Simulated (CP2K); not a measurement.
**AsH3 (SMILES [AsH3]): HF/3-21G**

Aim: the energy of AsH3. 

Program for the calculation: CP2K 2026.2.

8 further runs of the same task are left out: 5 that didn't finish, 3 set aside as unsound or not needed.

**1. Starting point**

AsH3 has 4 atoms, charge 0, and is taken as a singlet. SMILES: `[AsH3]`. The coordinates come from a PBE0-D4/def2-TZVP relaxation.

Bond lengths: As1–H2 1.522 Å, As1–H3 1.522 Å, As1–H4 1.522 Å. Angles: H2–As1–H3 92.0°, H2–As1–H4 92.0°, H3–As1–H4 92.0°.

**2. A single-point energy at HF/3-21G**

File gas.inp:

```
&FORCE_EVAL
 METHOD Quickstep
 &DFT
  BASIS_SET_FILE_NAME ./3_21g.basis
  POTENTIAL_FILE_NAME POTENTIAL
  &QS
   METHOD GAPW
   EPS_DEFAULT 1.0E-10
  &END QS
  &MGRID
   CUTOFF 280
   REL_CUTOFF 50
   NGRIDS 4
  &END MGRID
  &POISSON
   PERIODIC NONE
   POISSON_SOLVER MULTIPOLE
  &END POISSON
  &SCF
   SCF_GUESS ATOMIC
   EPS_SCF 1.0E-07
   MAX_SCF 150
   ADDED_MOS 5
   &DIAGONALIZATION
    ALGORITHM STANDARD
   &END DIAGONALIZATION
   &MIXING
    METHOD DIRECT_P_MIXING
    ALPHA 0.4
   &END MIXING
  &END SCF
  &XC
   &XC_FUNCTIONAL NONE
   &END XC_FUNCTIONAL
   &HF
    FRACTION 1
    &SCREENING
     EPS_SCHWARZ 1.0E-10
    &END SCREENING
    &MEMORY
     MAX_MEMORY 1050
    &END MEMORY
   &END HF
  &END XC
  &PRINT
   &MOMENTS
    PERIODIC F
    REFERENCE COM
    MAX_MOMENT 1
   &END MOMENTS
   &MO ON
    ENERGIES T
    OCCUPATION_NUMBERS T
    NDIGITS 6
    &EACH
     QS_SCF 0
    &END EACH
    ADD_LAST NUMERIC
   &END MO
   &LOWDIN ON
   &END LOWDIN
   &HIRSHFELD OFF
   &END HIRSHFELD
  &END PRINT
 &END DFT
 &SUBSYS
  &CELL
   ABC 9 8.3 8.8
   PERIODIC NONE
  &END CELL
  &COORD
   SCALED T
   As   0.48347222   0.56327711   0.44449432
   H    0.54632778   0.58046988   0.60419886
   H    0.38878333   0.41953012   0.49075568
   H    0.61121667   0.45483133   0.39580114
  &END COORD
  &KIND As
   BASIS_SET 3-21G
   POTENTIAL ALL
   LEBEDEV_GRID 194
   RADIAL_GRID 100
  &END KIND
  &KIND H
   BASIS_SET 3-21G
   POTENTIAL ALL
   LEBEDEV_GRID 194
   RADIAL_GRID 100
  &END KIND
 &END SUBSYS
&END FORCE_EVAL

&GLOBAL
 PROJECT gas
 RUN_TYPE ENERGY
 PRINT_LEVEL MEDIUM
&END GLOBAL
```

Launch:

```sh
$ OMP_NUM_THREADS=1 cp2k.psmp -i gas.inp -o gas.out
```

**Question.** What will come out? Wanted: total energy; dipole moment; HOMO energy; LUMO energy; HOMO–LUMO gap.

Computed results:

Level: HF/3-21G.

| quantity | value |
| --- | --- |
| total energy | -2225.13197 Eh |
| dipole moment | 0.59 D |
| HOMO energy | -10.21 eV |
| LUMO energy | 4.36 eV |
| HOMO–LUMO gap | 14.57 eV |

What this shows: The measured dipole moment is 0.20 D (NIST CCCBDB); the computed value is 0.39 D (194 %) too high.

**Sources of the measured values.**

From NIST CCCBDB, for the gas: dipole moment 0.2 D.

The CP2K run behind this (4 atoms in its input) needed 2.8 s of wall time on one thread of Arm Neoverse V2. The host was shared, so the time is rough.
